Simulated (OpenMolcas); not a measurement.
# Tc³⁺ among point charges: CASSCF and CASPT2 levels and susceptibility

Aim: the splitting of the states of Tc³⁺ in the field of 6 point charges, its lowest levels with spin-orbit coupling and its magnetic susceptibility.

The numbers are computed with OpenMolcas 26.06 (state-averaged CASSCF and CASPT2, spin-orbit coupling by RASSI with atomic mean-field integrals), except any that are marked as measured or tabulated.

**1. Starting point**

```
Species                           : Tc³⁺ (technetium, Z = 43, 40 electrons)
Basis                             : ANO-RCC-VDZP [6s5p3d1f], 43 functions
Scalar Hamiltonian                : DKH2, point nucleus
Inactive shells                   : 1s 2s 2p 3s 3p 3d 4s 4p
Active space                      : 4 electrons in 5 orbitals (4d)
Some configurations of this space : 4d⁴
Orbitals                          : optimised for each spin and parity, averaged over all roots
```

The outer shells:

4d4
```
4d [↑ ][↑ ][↑ ][↑ ][  ]
```

The ion sits among 6 point charges of -1 e arranged as a tetragonal octahedron (D4h), 2.16 Å from the ion, with the axial distance 2.549 Å.

Each step is its own input file, run in one work folder so that later steps find the files of earlier ones. Labels, J, g values, rates, χT and fits are worked out afterwards by a script from the matrices that RASSI stores. The input lists half of the charges; inversion (Group=XYZ) makes the rest.

**2. Basis and integrals**

File a.inp:

```
&GATEWAY
Coord
1

Tc 0.0 0.0 0.0
Basis=ANO-RCC-VDZP
Group=XYZ
NoMove
AngMom=0.0 0.0 0.0
AMFI
XField
3 Angstrom 0
2.160000 0.000000 0.000000 -1.000000
0.000000 2.160000 0.000000 -1.000000
0.000000 0.000000 2.548800 -1.000000
&SEWARD
```

On the command line:

```bash
> OMP_NUM_THREADS=1 MOLCAS_MEM=1689 MOLCAS_PROJECT=a pymolcas a.inp > a.log
```

Log:

```text
Basis set label: TC.ANO-RCC...6S5P3D1F.

      Electronic valence basis set:
      ------------------
      Associated Effective Charge  43.000000 au
      Associated Actual Charge     43.000000 au
      Nuclear Model: Point charge

      Shell  nPrim  nBasis  Cartesian Spherical Contaminant
         s      21       6        X
         p      18       5        X
         d      13       3                 X
         f       6       1                 X
                  Relativistic Douglas-Kroll-Hess integrals:
                    - DKH order of Hamiltonian: 2
                    - DKH order of Properties : 0
                  Atomic mean-field integrals
```

**3. CASSCF: quintets of even parity, 5 roots**

File a.inp:

```
&RASSCF
FileOrb=start.orb
Symmetry=1
Spin=5
nActEl=4 0 0
Inactive=9 9
Ras2=5 0
CIRoot=5 5 1
SDav=5
CIMx=300
Iter=120 100
PrWF=0.3
OrbListing=Nothing
MaxOrb=0
>>> COPY $Project.JobIph JOB001
```

start.orb holds the contracted functions of the basis, ordered by shell, or the orbitals of the step before.

Log, shortened:

```text
[...]
      Number of active orbitals                  5
[...]
      Spin quantum number                      2.0
[...]
      Active orbitals                            5   0
[...]
      Number of CSFs                             5
      Number of root(s) required                 5
[...]
      Convergence after  8 iterations
[...]
      Natural orbitals and occupation numbers for root  1
      sym 1:   1.000000   1.000000   1.000000   1.000000  -0.000000
      Natural orbitals and occupation numbers for root  2
      sym 1:   0.000000   1.000000   1.000000   1.000000   1.000000
      Natural orbitals and occupation numbers for root  3
      sym 1:   0.000000   1.000000   1.000000   1.000000   1.000000
::    RASSCF root number  1 Total energy:  -4284.89694297
::    RASSCF root number  2 Total energy:  -4284.87932281
::    RASSCF root number  3 Total energy:  -4284.87746538
::    RASSCF root number  4 Total energy:  -4284.86957007
::    RASSCF root number  5 Total energy:  -4284.86957007
```

**4. Reference wave functions, triplets of even parity, 45 roots**

File a.inp:

```
&RASSCF
FileOrb=start.orb
Symmetry=1
Spin=3
nActEl=4 0 0
Inactive=9 9
Ras2=5 0
CIRoot=45 45 1
SDav=45
CIMx=300
Iter=120 100
PrWF=0.3
OrbListing=Nothing
MaxOrb=0
>>> COPY $Project.JobIph JOB002
```

On the command line:

```bash
> OMP_NUM_THREADS=1 MOLCAS_MEM=1689 MOLCAS_PROJECT=a pymolcas a.inp > a.log
```

Log, shortened:

```text
[...]
      Number of active orbitals                  5
[...]
      Spin quantum number                      1.0
[...]
      Active orbitals                            5   0
[...]
      Number of CSFs                            45
      Number of root(s) required                45
[...]
      Convergence after  6 iterations
[...]
      Natural orbitals and occupation numbers for root  1
      sym 1:   0.204128   1.735899   1.017887   0.075088   0.966997
      Natural orbitals and occupation numbers for root  2
      sym 1:   1.017887   0.966997   0.204128   0.075088   1.735899
      Natural orbitals and occupation numbers for root  3
      sym 1:   1.355222   0.995863   0.610087   0.042965   0.995863
::    RASSCF root number  1 Total energy:  -4284.81784732
::    RASSCF root number  2 Total energy:  -4284.81784732
::    RASSCF root number  3 Total energy:  -4284.81477034
[...]
::    RASSCF root number 27 Total energy:  -4284.77226847
::    RASSCF root number 28 Total energy:  -4284.77110632
::    RASSCF root number 29 Total energy:  -4284.76629478
::    RASSCF root number 30 Total energy:  -4284.76629478
```

**5. CASSCF: singlets of even parity, 50 roots**

File a.inp:

```
&RASSCF
FileOrb=start.orb
Symmetry=1
Spin=1
nActEl=4 0 0
Inactive=9 9
Ras2=5 0
CIRoot=50 50 1
SDav=50
CIMx=300
Iter=120 100
PrWF=0.3
OrbListing=Nothing
MaxOrb=0
>>> COPY $Project.JobIph JOB003
```

On the command line:

```bash
> OMP_NUM_THREADS=1 MOLCAS_MEM=1689 MOLCAS_PROJECT=a pymolcas a.inp > a.log
```

Log, shortened:

```text
[...]
      Number of active orbitals                  5
[...]
      Spin quantum number                      0.0
[...]
      Active orbitals                            5   0
[...]
      Number of CSFs                            50
      Number of root(s) required                50
[...]
      Convergence after  6 iterations
[...]
      Natural orbitals and occupation numbers for root  1
      sym 1:   0.755785   1.361604   0.375624   0.145384   1.361604
      Natural orbitals and occupation numbers for root  2
      sym 1:   1.052973   1.528239   0.423050   0.057313   0.938425
      Natural orbitals and occupation numbers for root  3
      sym 1:   1.528239   1.052973   0.423050   0.057313   0.938425
::    RASSCF root number  1 Total energy:  -4284.77957581
::    RASSCF root number  2 Total energy:  -4284.77937106
::    RASSCF root number  3 Total energy:  -4284.77937106
[...]
::    RASSCF root number 27 Total energy:  -4284.71964205
::    RASSCF root number 28 Total energy:  -4284.71827471
::    RASSCF root number 29 Total energy:  -4284.71158483
::    RASSCF root number 30 Total energy:  -4284.71039577
```

**6. RASSI: spin-orbit coupling between the states**

File a.inp:

```
&RASSI
NrOfJobIphs=3 5 45 50
1 2 3 4 5
1 2 3 4 5 6 7 8 9 10 11 12 13 14 15 16 17 18 19 20 21 22 23 24 25 26 27
28 29 30 31 32 33 34 35 36 37 38 39 40 41 42 43 44 45
1 2 3 4 5 6 7 8 9 10 11 12 13 14 15 16 17 18 19 20 21 22 23 24 25 26 27
28 29 30 31 32 33 34 35 36 37 38 39 40 41 42 43 44 45 46 47 48 49 50
IphNames
JOB001
JOB002
JOB003
EJob
SpinOrbit
DIPRint=1.0
SOCoupling=1000.0
Subsets=2
Property=9
'ANGMOM' 1 'ANGMOM' 2 'ANGMOM' 3 'MLTPL  1' 1 'MLTPL  1' 2 'MLTPL  1' 3
'AMFI' 1 'AMFI' 2 'AMFI' 3
SOProperty=3
'ANGMOM' 1 'ANGMOM' 2 'ANGMOM' 3
```

On the command line:

```bash
> OMP_NUM_THREADS=1 MOLCAS_MEM=1689 MOLCAS_PROJECT=a pymolcas a.inp > a.log
```

Log, shortened:

```text
SPIN-FREE ENERGIES:
  (Shifted by EMIN (a.u.) =      -4284.8969429684)
 SF State       Relative EMIN(au)   Rel lowest level(eV)    D:o, cm**(-1)      L_eff
     1             0.0000000000        0.0000000000              0.0000         2.0
     2             0.0176201541        0.4794688202           3867.1768         2.0
     3             0.0194775898        0.5300122189           4274.8368         2.0
     4             0.0273728985        0.7448545132           6007.6568         2.0
     5             0.0273728985        0.7448545132           6007.6568         2.0
     6             0.0790956532        2.1523023689          17359.4893         4.4
     7             0.0790956532        2.1523023689          17359.4893         4.4
     8             0.0821726320        2.2360312273          18034.8081         4.7
     9             0.0842366955        2.2921972577          18487.8177         4.8
    10             0.0902264461        2.4551866753          19802.4160         4.8
[...]
Eigenvalues of complex Hamiltonian:
   -----------------------------------
  (Shifted by EMIN (a.u.) =      -4284.8969429684)
 SO State       Relative EMIN(au)   Rel lowest level(eV)    D:o, cm**(-1)     J-value
     1            -0.0022547866        0.0000000000              0.0000         1.4
     2            -0.0022104007        0.0012078022              9.7416         1.4
     3            -0.0012092611        0.0284501965            229.4663         2.0
     4            -0.0012092611        0.0284501965            229.4663         2.0
     5            -0.0008416802        0.0384525830            310.1410         2.2
     6             0.0157015368        0.4886164525           3940.9575         1.5
     7             0.0159365039        0.4950102309           3992.5268         1.5
     8             0.0159365039        0.4950102310           3992.5268         1.5
     9             0.0161000700        0.4994610916           4028.4254         1.7
    10             0.0172118222        0.5297134109           4272.4268         2.1
    11             0.0172118222        0.5297134108           4272.4268         2.1
[...]
```

These steps: 24 s of run time, 1 thread, shared host.

Spin-free states, with their symmetry labels:

```csv
state,degeneracy,E (cm-1),free-ion L (%)
5B1,1,0,D (100)
5B2,1,3867,D (100)
5A1,1,4275,D (100)
5E,2,6008,D (100)
3E,2,17359,H (66)
3A2,1,18035,H (80)
3B1,1,18488,H (86)
3A1,1,19802,H (82)
3E,2,20518,H (60)
3A2,1,20759,P (53)
3E,2,20988,H (50)
3B2,1,21420,H (84)
3B1,1,22006,F (83)
3A2,1,22499,H (60)
3E,2,23149,H (51)
3B2,1,23307,F (68)
3A1,1,23942,G (80)
3E,2,24562,F (54)
3E,2,24960,G (68)
3B1,1,25114,G (71)
3A1,1,25702,G (99)
1A1,1,25759,I (90)
1E,2,25804,I (76)
3A2,1,26096,P (35)
```

With spin-orbit coupling:

| E (cm-1) | Degeneracy | Label | 2S+1 | g |
| --- | --- | --- | --- | --- |
| 0.0 | 1 | A1 | 5 |  |
| 9.7 | 1 | A2 | 5 |  |
| 229.5 | 2 | E | 5 | 0.00 0.00 2.91 |
| 310.1 | 1 | B1 | 5 |  |
| 3941 | 1 | A1 | 5 |  |
| 3993 | 2 | E | 5 | 0.00 0.00 0.52 |
| 4028 | 1 | B2 | 5 |  |
| 4272 | 2 | E | 5 | 0.00 0.00 1.51 |
| 4383 | 1 | A2 | 5 |  |
| 4450 | 1 | A1 | 5 |  |
| 4473 | 1 | B1 | 5 |  |
| 4539 | 1 | B2 | 5 |  |
| 6022 | 2 | E | 5 | 0.00 0.00 5.40 |
| 6189 | 1 | A2 | 5 |  |
| 6638 | 1 | A1 | 5 |  |
| 6706 | 2 | E | 5 | 0.00 0.00 2.24 |
| 6786 | 1 | B1 | 5 |  |
| 6847 | 1 | B2 | 5 |  |
| 6897 | 2 | E | 5 | 0.00 0.00 9.73 |
| 16975 | 1 | A1 | 3 |  |
| 17448 | 1 | A2 | 3 |  |
| 17460 | 2 | E | 3 | 0.00 0.00 2.45 |
| 17515 | 1 | B2 | 3 |  |
| 17674 | 1 | B1 | 3 |  |

The table of states holds 24 of 76 computed; the rest, higher up, is left out. Principal g values are given for doublets only; a zero marks a field direction without first-order Zeeman splitting.

Powder χT (cm³ K/mol): 0.34 at 2 K, 0.75 at 5 K, 1.04 at 10 K, 1.21 at 20 K, 1.42 at 50 K, 1.69 at 100 K, 1.89 at 150 K, 2.02 at 200 K, 2.12 at 250 K, 2.18 at 300 K.

Orbitals of the lowest block (energies include the constant potential of the surroundings):

| shell | space | energy (hartree) | mean occupation | ⟨r²⟩ (bohr²) |
| --- | --- | --- | --- | --- |
| 1s | inactive | -777.0649 | 2.000 | 0.00155 |
| 2s | inactive | -113.5063 | 2.000 | 0.0262 |
| 2p | inactive | -101.3737 | 6.000 | 0.0207 |
| 3s | inactive | -20.7832 | 2.000 | 0.195 |
| 3p | inactive | -16.6819 | 6.000 | 0.199 |
| 3d | inactive | -10.0254 | 10.000 | 0.189 |
| 4s | inactive | -3.0132 | 2.000 | 1.27 |
| 4p | inactive | -1.7700 | 6.000 | 1.55 |
| 4d | RAS2 |  | 4.000 | 2.69 |

(Part 1 of 2 ends here.)

Timing: of two timed runs behind this, the shorter needed 6.1 s of wall time and the longer 24 s, on one thread (processor not recorded).
